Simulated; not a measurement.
# MgO2: the cost of one run

Method: DFT PBE, scalar-relativistic, plane waves, PAW.

1 further run of the same task is left out (set aside as unsound or not needed).

**1. Starting point**

Symmetry: R-3m, No. 166, trigonal system. The conventional cell has a = 3.206 Å, b = 3.206 Å, c = 10.460 Å, α = 90.00°, β = 90.00°, γ = 120.00°. Mg (site symmetry -3m) is surrounded by 6 O at 2.10 Å. O (site symmetry 3m) has 1 O at 1.49 Å and 3 Mg at 2.10 Å as nearest neighbours.

As a file:

```cif
data_structure
_symmetry_space_group_name_H-M 'P 1'
_symmetry_Int_Tables_number 1
_cell_length_a 3.9475
_cell_length_b 3.9475
_cell_length_c 3.9475
_cell_angle_alpha 47.924
_cell_angle_beta 47.924
_cell_angle_gamma 47.924
_cell_volume 31.04
loop_
_atom_site_label
_atom_site_type_symbol
_atom_site_fract_x
_atom_site_fract_y
_atom_site_fract_z
_atom_site_occupancy
Mg1 Mg 0.00000 0.00000 0.00000 1
O1 O 0.42888 0.42888 0.42888 1
O2 O 0.57112 0.57112 0.57112 1
```

It goes back to an entry of the Materials Project, which need not be the stable form.

This cell was relaxed beforehand with the same method: volume 10.35 Å³/atom, gap on the mesh 2.39 eV.

**2. Plan of the line**

The energy is mapped over a normal mode and a strain (zone-centre modes of the cell shown) (x along [1 0 0], y along [1 2 0], z along [0 0 1] of the conventional cell).

- amplitude of mode 4 (304 cm⁻¹), largest displacement in the unstrained cell: 5 values from −0.105 to 0.105 Å
- strain +e along z and -e/2 along x and y: 5 values from −7.0 to 7.0 %

Nothing else is relaxed (the pattern is fixed in fractional coordinates). Energies count from the relaxed high-symmetry cell. Points are written as (first, second).

The modes come from a phonon run on the reference cell, made beforehand.

Displacement patterns for an amplitude of 1 (Å):

```csv
atom,x1,y1,z1
Mg1,0.000,0.000,0.000
O2,1.000,0.000,0.000
O3,-1.000,0.000,0.000
```

**3. Point (−0.052 Å, −7.0 %)**

input.yaml reads:

```yaml
crystal:
  lattice:
    - [1.6593308222, 0.9580150969, 3.2424756039]
    - [-1.6593308222, 0.9580150969, 3.2424756039]
    - [0.0, -1.9160301937, 3.2424756039]
  atoms:
    - { symbol: Mg, position: [0.0, 0.0, 0.0] }
    - { symbol: O, position: [0.4125037551, 0.4452503897, 0.4288770724] }
    - { symbol: O, position: [0.5874962449, 0.5547496103, 0.5711229276] }
basis:
  ecutwfc: 520.0
kpoints:
  mp_grid: { grid: [12, 12, 12] }
hamiltonian:
  xc: pbe
  pseudopotentials: { kind: paw, paw: { folder: soft_1 } }
scf:
  occupations: { method: gaussian, width: 0.05 }
output:
  forces: true
  stress: true
  eigenvalues: true
  write_density: true
  write_potential: true
  elf: true
  volumetric_format: npy
```

Run with:

```bash
> dft run input.yaml --threads 1 --pin off --max-ram 2048MiB --backend cpu --events-out ev --progress --plain --runs-dir out
```

What time and memory should one allow on 1 thread of Intel Xeon Platinum 8259CL at 2.50GHz (Skylake/Cascade Lake), shared host?

About 42 s, with a peak of 0.72 GiB.
